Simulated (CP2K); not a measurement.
# CBr2F2 (dibromodifluoromethane) at PBE/cc-pVDZ

Aim: the energy of CBr2F2 (dibromodifluoromethane). 

Program for the calculation: CP2K 2026.2.

7 further runs of the same task are left out: 7 that didn't finish.

**Measured values to compare with.**

From NIST CCCBDB, for the gas: dipole moment 0.66 D.

The results are compared with them further down.

### 1 The system as given

The species is CBr2F2 (5 atoms), meant as a singlet with charge 0. SMILES: `FC(F)(Br)Br`. The coordinates come from a PBE0-D4/def2-TZVP relaxation.

Bond lengths: F1–C2 1.324 Å, C2–F3 1.324 Å, C2–Br4 1.933 Å, C2–Br5 1.933 Å. Angles: F1–C2–F3 108.1°, F1–C2–Br4 109.2°, F1–C2–Br5 109.2°, F3–C2–Br4 109.2°, F3–C2–Br5 109.2°, Br4–C2–Br5 111.7°.

### 2 A single-point energy at PBE/cc-pVDZ

qs.inp

```
&GLOBAL
    PROJECT qs
    RUN_TYPE ENERGY
    PRINT_LEVEL MEDIUM
&END

&FORCE_EVAL
    METHOD QUICKSTEP
    &DFT
        BASIS_SET_FILE_NAME ./cc_pvdz.basis
        POTENTIAL_FILE_NAME POTENTIAL
        CHARGE 0
        MULTIPLICITY 1
        &QS
            METHOD GAPW
            EPS_DEFAULT 1.0E-10
        &END
        &MGRID
            CUTOFF 280
            REL_CUTOFF 50
            NGRIDS 4
        &END
        &POISSON
            PERIODIC NONE
            POISSON_SOLVER MULTIPOLE
        &END
        &SCF
            SCF_GUESS ATOMIC
            EPS_SCF 1.0E-07
            MAX_SCF 80
            ADDED_MOS 5
            &DIAGONALIZATION
                ALGORITHM STANDARD
            &END
            &MIXING
                METHOD DIRECT_P_MIXING
                ALPHA 0.4
            &END
        &END
        &XC
            &XC_FUNCTIONAL
                &GGA_X_PBE
                &END
                &GGA_C_PBE
                &END
            &END
        &END
        &PRINT
            &MOMENTS
                PERIODIC F
                REFERENCE COM
                MAX_MOMENT 1
            &END
            &MO ON
                ENERGIES T
                OCCUPATION_NUMBERS T
                NDIGITS 6
                &EACH
                    QS_SCF 0
                &END
                ADD_LAST NUMERIC
            &END
            &LOWDIN ON
            &END
            &HIRSHFELD OFF
            &END
        &END
    &END
    &SUBSYS
        &CELL
            ABC [angstrom] 8.9 9.7 9.6
            PERIODIC NONE
        &END
        &COORD
            F      3.507400     4.392350     6.114200
            C      4.482600     4.418150     5.218800
            F      5.392600     3.524350     5.574500
            Br     3.768500     3.944550     3.485800
            Br     5.287800     6.175650     5.204900
        &END
        &KIND F
            BASIS_SET cc-pVDZ
            POTENTIAL ALL
            LEBEDEV_GRID 194
            RADIAL_GRID 100
        &END
        &KIND C
            BASIS_SET cc-pVDZ
            POTENTIAL ALL
            LEBEDEV_GRID 194
            RADIAL_GRID 100
        &END
        &KIND Br
            BASIS_SET cc-pVDZ
            POTENTIAL ALL
            LEBEDEV_GRID 194
            RADIAL_GRID 100
        &END
    &END
&END
```

The run is started by

```bash
$ OMP_NUM_THREADS=1 cp2k.psmp -i qs.inp > qs.out 2>&1
```

What it wrote:

```text
CP2K| version string:                                       CP2K version 2026.2
 CP2K| Input file name                                                    qs.inp

 GLOBAL| Basis set file name                                     ./cc_pvdz.basis
 GLOBAL| Potential file name                                           POTENTIAL
 GLOBAL| Coordinate file name                                      __STD_INPUT__
 GLOBAL| Method name                                                        CP2K
 GLOBAL| Project name                                                         qs
 GLOBAL| Run type                                                         ENERGY
 GLOBAL| FFT library                                                       FFTW3
 GLOBAL| Diagonalization library                                       ScaLAPACK
 GLOBAL| Global print level                                               MEDIUM
 GLOBAL| Total number of message passing processes                             1
 GLOBAL| Number of threads for this process                                    1
 GLOBAL| CPU model name                                                  UNKNOWN

 CELL| Volume [angstrom^3]:                                           828.768000
 CELL| Vector a [angstrom]:       8.900     0.000     0.000   |a| =     8.900000
 CELL| Vector b [angstrom]:       0.000     9.700     0.000   |b| =     9.700000
 CELL| Vector c [angstrom]:       0.000     0.000     9.600   |c| =     9.600000
 CELL| Angle (b,c), alpha [degree]:                                    90.000000
 CELL| Angle (a,c), beta  [degree]:                                    90.000000
 CELL| Angle (a,b), gamma [degree]:                                    90.000000
 CELL| Numerically orthorhombic:                                             YES
 CELL| Periodicity                                                          NONE

 GENERATE|  Preliminary Number of Bonds generated:                             0
 GENERATE|  Achieved consistency in connectivity generation.

 PW_GRID| Information for grid number                                          1
 PW_GRID| Cutoff [a.u.]                                                     33.8
 PW_GRID| spherical cutoff:                                                   NO
 PW_GRID|   Bounds   1              0      49                Points:          50
 PW_GRID|   Bounds   2              0      49                Points:          50
 PW_GRID|   Bounds   3              0      49                Points:          50
 PW_GRID| Volume element (a.u.^3)  0.4474E-01     Volume (a.u.^3)      5592.8038
 PW_GRID| Grid span                                                    HALFSPACE

 DFT| Spin restricted Kohn-Sham (RKS) calculation                            RKS
 DFT| Multiplicity                                                             1
 DFT| Number of spin states                                                    1
 DFT| Charge                                                                   0
 DFT| Self-interaction correction (SIC)                                       NO
 DFT| Cutoffs: density                                              1.000000E-10
 DFT|          gradient                                             1.000000E-10
 DFT|          tau                                                  1.000000E-10
 DFT|          cutoff_smoothing_range                               0.000000E+00
 DFT| XC density smoothing                                                  NONE
 DFT| XC derivatives                                                          PW

 FUNCTIONAL| GGA_X_PBE:
 FUNCTIONAL| {scale=1.000, spin-unpolarized}
 FUNCTIONAL| GGA_C_PBE:
 FUNCTIONAL| {scale=1.000, spin-unpolarized}

 QS| Method:                                                                GAPW
 QS| Density plane wave grid type                        NON-SPHERICAL FULLSPACE
 QS| Number of grid levels:                                                    4
 QS| Density cutoff [a.u.]:                                                140.0
 QS| Multi grid cutoff [a.u.]: 1) grid level                               140.0
 QS|                           2) grid level                                46.7
 QS|                           3) grid level                                15.6
 QS|                           4) grid level                                 5.2
 QS| Grid level progression factor:                                          3.0
 QS| Relative density cutoff [a.u.]:                                        25.0
 QS| Interaction thresholds: eps_pgf_orb:                                1.0E-05
 QS|                         eps_filter_matrix:                          0.0E+00
 QS|                         eps_core_charge:                            1.0E-12
 QS|                         eps_rho_gspace:                             1.0E-10
 QS|                         eps_rho_rspace:                             1.0E-10
 QS|                         eps_gvg_rspace:                             1.0E-05
 QS|                         eps_ppl:                                    1.0E-02
 QS|                         eps_ppnl:                                   1.0E-07
 QS| GAPW|      One center basis from orbital basis primitives
 QS| GAPW|                   eps_fit:                                    1.0E-04
 QS| GAPW|                   eps_iso:                                    1.0E-12
 QS| GAPW|                   eps_svd:                                    1.0E-08
 QS| GAPW|                   eps_cpc:                                    1.0E-10
 QS| GAPW|   atom-r-grid: quadrature:                                     GC_LOG
 QS| GAPW|      atom-s-grid:  max l :                                          4
[... 179 lines left out ...]
  Step     Update method      Time    Convergence         Total energy    Change
[... 1 line left out ...]
  Decoupling Energy:                                               0.0001611012
[... 1 line left out ...]
  Decoupling Energy:                                               0.0001216548
[... 1 line left out ...]
  Decoupling Energy:                                               0.0001244088
[... 1 line left out ...]
  Decoupling Energy:                                               0.0001076603
[... 1 line left out ...]
  Decoupling Energy:                                               0.0001067747
[... 1 line left out ...]
  Decoupling Energy:                                               0.0001033357
[... 1 line left out ...]
  Decoupling Energy:                                               0.0001010785
[... 1 line left out ...]
  Decoupling Energy:                                               0.0001008914
[... 1 line left out ...]
  Decoupling Energy:                                               0.0001015503
[... 1 line left out ...]
  Decoupling Energy:                                               0.0001008956
[... 1 line left out ...]
  Decoupling Energy:                                               0.0001009051
[... 1 line left out ...]
  Decoupling Energy:                                               0.0001009093
[... 1 line left out ...]
  Decoupling Energy:                                               0.0001009074
[... 1 line left out ...]
  Decoupling Energy:                                               0.0001009089
[... 1 line left out ...]
  Decoupling Energy:                                               0.0001009083
[... 1 line left out ...]
  Decoupling Energy:                                               0.0001009080
[... 1 line left out ...]
  Decoupling Energy:                                               0.0001009083
[... 2 lines left out ...]
  *** SCF run converged in    17 steps ***

  Electronic density on regular grids:        -50.9831736373       43.0168263627
  Core density on regular grids:               94.0000000000        0.0000000000
  Hard and soft densities (Lebedev):         -100.1782793297      -57.1613970648
  Total Rho_soft + Rho1_hard - Rho1_soft      -94.0000559023
  Total charge density (r-space):              -0.0000559023
  Total Rho_soft + Rho0_soft (g-space):        -0.0000564128

  Overlap energy of the core charge distribution:               0.00000028987131
  Self energy of the core charge distribution:              -1620.50400568065083
  Core Hamiltonian energy:                                  -4166.27254519153757
  Hartree energy:                                             194.40172772991403
  Exchange-correlation energy:                                -38.31396999565079

  GAPW| Exc from hard and soft atomic rho1:                  -169.61972049956779
  GAPW| local Eh = 1 center integrals:                        415.26484341720914

  Total energy:                                             -5385.04366993041276

 MO| EIGENVALUES AND OCCUPATION NUMBERS
 MO|
 MO|  Index      Eigenvalue [a.u.]        Eigenvalue [eV]             Occupation
 MO|      1            -481.046604          -13089.943784               2.000000
 MO|      2            -481.046475          -13089.940280               2.000000
 MO|      3             -61.858279           -1683.249385               2.000000
[... 48 lines of this table left out ...]
 MO|     52               0.342823               9.328685               0.000000
 MO| Sum:                                                              94.000000
 MO| E(Fermi):           -0.257211 a.u.         -6.999069 eV
 MO| Band gap:            0.170969 a.u.          4.652307 eV

 !-----------------------------------------------------------------------------!
                     Mulliken Population Analysis

 #  Atom  Element  Kind  Atomic population                           Net charge
       1     F        1          9.071716                             -0.071716
       2     C        2          5.881734                              0.118266
       3     F        1          9.071948                             -0.071948
       4     Br       3         34.987625                              0.012375
       5     Br       3         34.986978                              0.013022
 # Total charge                             94.000000                  0.000000

 !-----------------------------------------------------------------------------!

 LOWDIN POPULATION ANALYSIS

 #  Atom  Element  Kind  Atomic population                           Net charge
       1     F        1          9.064404                             -0.064404
       2     C        2          6.056268                             -0.056268
       3     F        1          9.064590                             -0.064590
       4     Br       3         34.907626                              0.092374
       5     Br       3         34.907112                              0.092888
 # Total charge                             94.000000                  0.000000

 ELECTRIC/MAGNETIC MOMENTS
  Reference Point [Bohr]              8.52529131      9.11571635      8.81899881
  Charges
    Electronic=    -94.00000000    Core=    94.00000000    Total=    -0.00000000
  Dipoles are based on the traditional operator.
  Dipole moment [Debye]
    X=  0.5554913E-02 Y=  0.7757845E-01 Z= -0.9391729E-01  Total=      0.1219415

 ENERGY| Total FORCE_EVAL ( QS ) energy [hartree]          -5385.043669930412761

 MEMORY| Estimated peak process memory [MiB]                                 492

 -------------------------------------------------------------------------------
 ----                             MULTIGRID INFO                            ----
 -------------------------------------------------------------------------------
 count for grid        1:         150225          cutoff [a.u.]          140.00
 count for grid        2:           5694          cutoff [a.u.]           46.67
 count for grid        3:           2430          cutoff [a.u.]           15.56
 count for grid        4:             56          cutoff [a.u.]            5.19
 total gridlevel count  :         158405

 -------------------------------------------------------------------------------
 -                                                                             -
 -                                T I M I N G                                  -
 -                                                                             -
 -------------------------------------------------------------------------------
 SUBROUTINE                       CALLS  ASD         SELF TIME        TOTAL TIME
                                MAXIMUM       AVERAGE  MAXIMUM  AVERAGE  MAXIMUM
 CP2K                                 1  1.0    0.009    0.009   13.226   13.226
 qs_energies                          1  2.0    0.000    0.000   13.005   13.005
 scf_env_do_scf                       1  3.0    0.000    0.000   12.903   12.903
 scf_env_do_scf_inner_loop           17  4.0    0.001    0.001   12.903   12.903
 qs_ks_update_qs_env                 17  5.0    0.000    0.000   11.869   11.869
 rebuild_ks_matrix                   17  6.0    0.000    0.000   11.868   11.868
 qs_ks_build_kohn_sham_matrix        17  7.0    0.002    0.002   11.868   11.868
 qs_vxc_create                       17  8.0    0.000    0.000    4.856    4.856
 xc_vxc_pw_create                    17  9.0    0.066    0.066    4.856    4.856
 calculate_vxc_atom                  17  8.0    0.363    0.363    4.582    4.582
 fft_wrap_pw1pw2                    311 10.3    0.003    0.003    3.870    3.870
 fft_wrap_pw1pw2_140                206 11.7    0.039    0.039    3.735    3.735
 gaVxcgb_GC                          85  9.0    3.619    3.619    3.619    3.619
 xc_rho_set_and_dset_create          17 10.0    0.045    0.045    3.300    3.300
 xc_functional_eval                 374 10.1    0.001    0.001    2.928    2.928
 -------------------------------------------------------------------------------

 -------------------------------------------------------------------------------
```

It took 14 s on 1 thread of Arm Neoverse V2, shared host; peak memory 0.48 GiB.

### 3 Results

At PBE/cc-pVDZ:

| quantity | value |
| --- | --- |
| total energy | -5385.04367 Eh |
| dipole moment | 0.12 D |
| HOMO energy | -7.00 eV |
| LUMO energy | -2.35 eV |
| HOMO–LUMO gap | 4.65 eV |

What this shows: The measured dipole moment is 0.66 D (NIST CCCBDB); the computed value is 0.54 D (82 %) too low.
